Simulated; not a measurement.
# CdSb3O: one candidate of a structure search

Where does this trial cell of CdSb3O go when cell and atoms are let free?

Computed with an electronic-structure code (DFT PBE, scalar-relativistic, plane waves, PAW, unless a step's input says otherwise).

### 1 The structure to begin with

It takes space group Pm-3m (No. 221, cubic). Conventional cell: a = 4.639 Å, b = 4.639 Å, c = 4.639 Å, α = 90.00°, β = 90.00°, γ = 90.00°. Cd (site symmetry m-3m) is surrounded by 6 Sb at 2.32 Å. Sb (site symmetry 4/mmm) is surrounded by 2 Cd at 2.32 Å and 8 Sb at 3.28 Å and 4 O at 3.28 Å. O (site symmetry m-3m) has 12 Sb at 3.28 Å as nearest neighbours.

Structure file:

```cif
data_structure
_symmetry_space_group_name_H-M 'Pm-3m'
_symmetry_Int_Tables_number 221
_cell_length_a 4.6393
_cell_length_b 4.6393
_cell_length_c 4.6393
_cell_angle_alpha 90.000
_cell_angle_beta 90.000
_cell_angle_gamma 90.000
_cell_volume 99.85
loop_
_atom_site_label
_atom_site_type_symbol
_atom_site_symmetry_multiplicity
_atom_site_Wyckoff_symbol
_atom_site_fract_x
_atom_site_fract_y
_atom_site_fract_z
_atom_site_occupancy
Cd1 Cd 1 a 0.00000 0.00000 0.00000 1
Sb1 Sb 3 d 0.50000 0.00000 0.00000 1
O1 O 1 b 0.50000 0.50000 0.50000 1
```

A structure generator made this guess: species swapped into a database cell of RbCuF3 (Pm-3m, No. 221), with O on the Rb sites, Cd on the Cu sites and Sb on the F sites. Its size is a rough estimate.

### 2 The guess as it stands, on a coarse mesh

Input file input.yaml:

```yaml
crystal:
  lattice:
    - [4.63929146, 0.0, 0.0]
    - [0.0, 4.63929146, 0.0]
    - [0.0, 0.0, 4.63929146]
  atoms:
    - { symbol: Cd, position: [0.0, 0.0, 0.0] }
    - { symbol: Sb, position: [0.5, 0.0, 0.0] }
    - { symbol: Sb, position: [0.0, 0.0, 0.5] }
    - { symbol: Sb, position: [0.0, 0.5, 0.0] }
    - { symbol: O, position: [0.5, 0.5, 0.5] }
basis:
  ecutwfc: 420
kpoints:
  mp_grid: { grid: [4, 4, 4] }
hamiltonian:
  xc: pbe
scf:
  occupations: { method: gaussian, width: 0.1 }
  lower_state_search: "off"
output:
  forces: true
  stress: true
  eigenvalues: true
```

Started as:

```bash
$ dft run input.yaml --threads 1 --pin off --max-ram 2560MiB --backend cpu --events-out ev --progress --plain --runs-dir out
```

Log, cut to the lines that bear on the results:

```text
Warning: RAYON_NUM_THREADS=1 ignored (pool sized by the plan → 1); use --threads N
[...]
Pseudopotentials: kind: paw
Pseudopotential: Cd, paw, valence charge 20, recommended cutoff 420 eV (normal), Cd.paw
Pseudopotential: Sb, paw, valence charge 15, recommended cutoff 420 eV (normal), Sb.paw
Pseudopotential: O, paw, valence charge 6, recommended cutoff 420 eV (normal), O.paw
Functional definition: PBE
[...]
Crystal: 5 atoms, lattice volume = 99.852 Å³
Basis set: ecut = 420 eV, 1935 PW (Γ), exchange–correlation on 64×64×64 points (8 copies of the dense FFT grid, shifted against one another)
Bands: 43, of which v1, the nominal top of the filled ones, is band 36 counted from 1 (35 counted from 0)
Symmetry: 48 space group operations
[...]
SCF converged after 8 iterations
Free energy (F): -28259.535008 eV
[...]
E sigma→0 (E₀):  -28259.516584 eV
Entropy (-TS):   -0.036847 eV (-7.369 meV/atom)
Fermi energy:    13.016278 eV
[...]
--- Forces (eV/Å), atoms counted from 1 ---
  atom   1  Cd    -0.00000000     0.00000000     0.00000000
  atom   2  Sb     0.00000000    -0.00000000     0.00000000
  atom   3  Sb     0.00000000     0.00000000     0.00000000
  atom   4  Sb     0.00000000    -0.00000000     0.00000000
  atom   5  O      0.00000000     0.00000000     0.00000000
[...]
--- Stress (GPa, compression-positive) ---
       56.224049      -0.000000       0.000000
       -0.000000      56.224049       0.000000
       -0.000000       0.000000      56.224049
  P = ⅓ Tr σ = 56.2240 GPa (562.240 kbar)
--- Band table (eV; the first three rows and the last of 10) ---
[...]
```

Run time: 1.5 s. Hardware: 1 thread of Intel Xeon 6975P-C (Granite Rapids), shared host; peak memory 0.42 GiB.

From the probe: pressure 56.2 GPa, largest force 0.00 eV/Å, gap on this mesh none (metal). A cheap, loose relaxation comes first.

(Continued in part 2 of 3.)
